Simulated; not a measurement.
**Nudged elastic band run: Ba₈HfTi₆O₂₄, charge -2**

Input:

```yaml
crystal:
  lattice:
    - [8.0146, 0.0, 0.0]
    - [0.0, 8.0146, 0.0]
    - [0.0, 0.0, 8.0146]
  atoms:
    - { symbol: Ba, position: [0.24273084, 0.24316473, 0.23676251] }
    - { symbol: O, position: [0.26898151, 0.00101723, 0.00056652] }
    - { symbol: O, position: [0.00064912, 0.26938675, 0.00048817] }
    - { symbol: O, position: [0.00011571, 0.00054124, 0.25240311] }
    - { symbol: Ba, position: [0.24340496, 0.24381675, 0.75879151] }
    - { symbol: Hf, position: [0.00039004, 0.00079763, 0.49976065] }
    - { symbol: O, position: [0.26036071, 0.00507158, 0.50092994] }
    - { symbol: O, position: [0.00468074, 0.26078597, 0.50091212] }
    - { symbol: O, position: [0.00037268, 0.00084158, 0.747066] }
    - { symbol: Ba, position: [0.24278444, 0.75438718, 0.23729937] }
    - { symbol: Ti, position: [-0.0025884, 0.49997608, -0.00411594] }
    - { symbol: O, position: [0.25589531, 0.50091139, 0.0026807] }
    - { symbol: O, position: [0.00093757, 0.73136934, 0.00070393] }
    - { symbol: O, position: [0.00236965, 0.50071324, 0.25516708] }
    - { symbol: Ba, position: [0.24271174, 0.75514144, 0.75938141] }
    - { symbol: Ti, position: [-0.01321706, 0.50067572, 0.49617624] }
    - { symbol: O, position: [0.25832608, 0.50402153, 0.50342105] }
    - { symbol: O, position: [0.00493552, 0.742789, 0.50096369] }
    - { symbol: O, position: [0.00261848, 0.50083828, 0.7502225] }
    - { symbol: Ba, position: [0.75396302, 0.24322088, 0.23727734] }
    - { symbol: Ti, position: [0.4995754, -0.00211119, -0.00416161] }
    - { symbol: O, position: [0.73096412, 0.00131625, 0.00080426] }
    - { symbol: O, position: [0.50050803, 0.25625075, 0.00270764] }
    - { symbol: O, position: [0.50030558, 0.00275594, 0.25523057] }
    - { symbol: Ba, position: [0.75470638, 0.24311275, 0.75942117] }
    - { symbol: Ti, position: [0.50026032, -0.01279668, 0.49610025] }
    - { symbol: O, position: [0.74234521, 0.00544554, 0.50097509] }
    - { symbol: O, position: [0.50350598, 0.25875576, 0.50341913] }
    - { symbol: O, position: [0.50042185, 0.0030048, 0.75027845] }
    - { symbol: Ba, position: [0.75545086, 0.75584358, 0.23664222] }
    - { symbol: Ti, position: [0.49825851, 0.49872559, -0.01084525] }
    - { symbol: O, position: [0.74870219, 0.50104708, 0.0029149] }
    - { symbol: O, position: [0.50063809, 0.74906089, 0.00292582] }
    - { symbol: O, position: [0.50341523, 0.50379976, 0.25561789] }
    - { symbol: Ba, position: [0.75625307, 0.75667749, 0.76036256] }
    - { symbol: Ti, position: [0.48881367, 0.48924574, 0.48912358] }
    - { symbol: O, position: [0.75605485, 0.50421792, 0.50346199] }
    - { symbol: O, position: [0.50380119, 0.75646202, 0.50348523] }
    - { symbol: O, position: [0.50364841, 0.50400666, 0.75737909] }
total_charge: -2
basis:
  ecutwfc: 420.0
kpoints:
  mp_grid: { grid: [2, 2, 2] }
hamiltonian:
  xc: pbe
  dispersion: d3bj
  pseudopotentials: { kind: paw, paw: { folder: soft_1 } }
scf:
  occupations: { method: gaussian, width: 0.02 }
  lower_state_search: "off"
neb:
  images: 5
  f_tol: 0.03
  initial_path: idpp
  max_iterations: 27
  final_atoms:
    - { symbol: Ba, position: [0.24446383, 0.24446383, 0.26058221] }
    - { symbol: O, position: [0.25902987, 0.0, 0.0] }
    - { symbol: O, position: [0.0, 0.25902987, 0.0] }
    - { symbol: O, position: [0.0, 0.0, 0.24731004] }
    - { symbol: Ba, position: [0.24446383, 0.24446383, 0.73941779] }
    - { symbol: Hf, position: [0.0, 0.0, 0.0] }
    - { symbol: O, position: [0.26934322, 0.0, 0.5] }
    - { symbol: O, position: [0.0, 0.26934322, 0.5] }
    - { symbol: O, position: [0.0, 0.0, 0.75268996] }
    - { symbol: Ba, position: [0.24446383, 0.75553617, 0.26058221] }
    - { symbol: Ti, position: [0.0, 0.5, 0.0] }
    - { symbol: O, position: [0.25111956, 0.5, 0.0] }
    - { symbol: O, position: [0.0, 0.74097013, 0.0] }
    - { symbol: O, position: [0.0, 0.5, 0.24711308] }
    - { symbol: Ba, position: [0.24446383, 0.75553617, 0.73941779] }
    - { symbol: Ti, position: [0.0, 0.5, 0.5] }
    - { symbol: O, position: [0.25381728, 0.5, 0.5] }
    - { symbol: O, position: [0.0, 0.73065678, 0.5] }
    - { symbol: O, position: [0.0, 0.5, 0.75288692] }
    - { symbol: Ba, position: [0.75553617, 0.24446383, 0.26058221] }
    - { symbol: Ti, position: [0.5, 0.0, 0.0] }
    - { symbol: O, position: [0.74097013, 0.0, 0.0] }
    - { symbol: O, position: [0.5, 0.25111956, 0.0] }
    - { symbol: O, position: [0.5, 0.0, 0.24711308] }
    - { symbol: Ba, position: [0.75553617, 0.24446383, 0.73941779] }
    - { symbol: Ti, position: [0.5, 0.0, 0.5] }
    - { symbol: O, position: [0.73065678, 0.0, 0.5] }
    - { symbol: O, position: [0.5, 0.25381728, 0.5] }
    - { symbol: O, position: [0.5, 0.0, 0.75288692] }
    - { symbol: Ba, position: [0.75553617, 0.75553617, 0.26058221] }
    - { symbol: Ti, position: [0.5, 0.5, 0.0] }
    - { symbol: O, position: [0.74888044, 0.5, 0.0] }
    - { symbol: O, position: [0.5, 0.74888044, 0.0] }
    - { symbol: O, position: [0.5, 0.5, 0.25071779] }
    - { symbol: Ba, position: [0.75553617, 0.75553617, 0.73941779] }
    - { symbol: Ti, position: [0.5, 0.5, 0.5] }
    - { symbol: O, position: [0.74618272, 0.5, 0.5] }
    - { symbol: O, position: [0.5, 0.74618272, 0.5] }
    - { symbol: O, position: [0.5, 0.5, 0.74928221] }
  order_check: true
```

Launched with:

```bash
$ dft run input.yaml --threads 4 --pin off --max-ram 10240MiB --backend cpu --events-out ev --progress --plain --runs-dir out
```

Output, in part (warnings, iteration lines):

```
NEB end point (image 0): max|allowed force component| = 1.051e-2 eV/Å (the criterion of neb.relax_end_points is 1.000e-2)
NEB end point (image 6): max|allowed force component| = 1.395e-2 eV/Å (the criterion of neb.relax_end_points is 1.000e-2)
NEB iter   1: max|band force component| = 2.053e1 eV/Å  barrier→ = 16.8158 eV  barrier← = 16.6779 eV  Δτ_max = 0.2000 Å  (115 SCF iters)
NEB iter   2: max|band force component| = 6.836e0 eV/Å  barrier→ = 11.6370 eV  barrier← = 11.4992 eV  Δτ_max = 0.2000 Å  (67 SCF iters)
NEB iter   3: max|band force component| = 2.783e0 eV/Å  barrier→ = 9.7275 eV  barrier← = 9.5897 eV  Δτ_max = 0.2000 Å  (61 SCF iters)
NEB iter   4: max|band force component| = 1.267e0 eV/Å  barrier→ = 8.3731 eV  barrier← = 8.2353 eV  Δτ_max = 0.2000 Å  (60 SCF iters)
NEB iter   5: max|band force component| = 3.055e0 eV/Å  barrier→ = 7.7694 eV  barrier← = 7.6316 eV  Δτ_max = 0.1004 Å  (64 SCF iters)
NEB iter   6: max|band force component| = 1.130e0 eV/Å  barrier→ = 7.3357 eV  barrier← = 7.1978 eV  Δτ_max = 0.1611 Å  (64 SCF iters)
NEB iter   7: max|band force component| = 1.436e0 eV/Å  barrier→ = 7.2796 eV  barrier← = 7.1418 eV  Δτ_max = 0.0648 Å  (65 SCF iters)
NEB iter   8: max|band force component| = 2.469e-1 eV/Å  barrier→ = 7.1112 eV  barrier← = 6.9734 eV  CI = image 3  Δτ_max = 0.0804 Å  (60 SCF iters)
[... lines left out ...]
NEB iter  24: max|band force component| = 8.074e-1 eV/Å  barrier→ = 7.2119 eV  barrier← = 7.0740 eV  CI = image 3  Δτ_max = 0.0605 Å  (57 SCF iters)
Error: NEB band did not converge after 27 iterations: max|band force component| = 5.75e-1 eV/Å (threshold 3.0e-2); raise `neb.max_iterations` in a new run, which can start from the last band evaluated (`neb.initial_path`, with `crystal.atoms` and `neb.final_atoms` set to its first and last images), …
```

The run ended unconverged. The band didn't meet its force threshold, so its energies are provisional: the largest band force was still 0.57 eV/Å, and over the last iterations the top moved between 7.17 and 7.26 eV. Limits of this set-up: coarse k mesh, no spin, though dangling bonds at a vacancy may carry it, a small cell, in which the defect meets its images, a typed lattice constant that wasn't relaxed here, charged cell in a uniform background, uncorrected.

Final band (atoms are numbered from 1 in the order of the input):

```
image  path coordinate (Å)  energy (eV)  Hf6–O7 (Å)  Hf6–O8 (Å)  Hf6–O18 (Å)
    0                 0.00         0.00        2.08        2.08         2.07
    1                 1.51         3.09        1.94        2.32         1.95
    2                 3.02         7.12        2.00        3.33         1.99
    3                 4.56         7.26        2.21        3.85         2.38
    4                 5.57         5.55        3.10        4.13         3.31
    5                 6.58         0.91        4.02        4.45         4.15
    6                 7.59         0.14        4.55        4.55         4.55
```

The run took 73 min on 4 threads of Arm Neoverse V1 (shared host), peak memory 5.2 GiB.
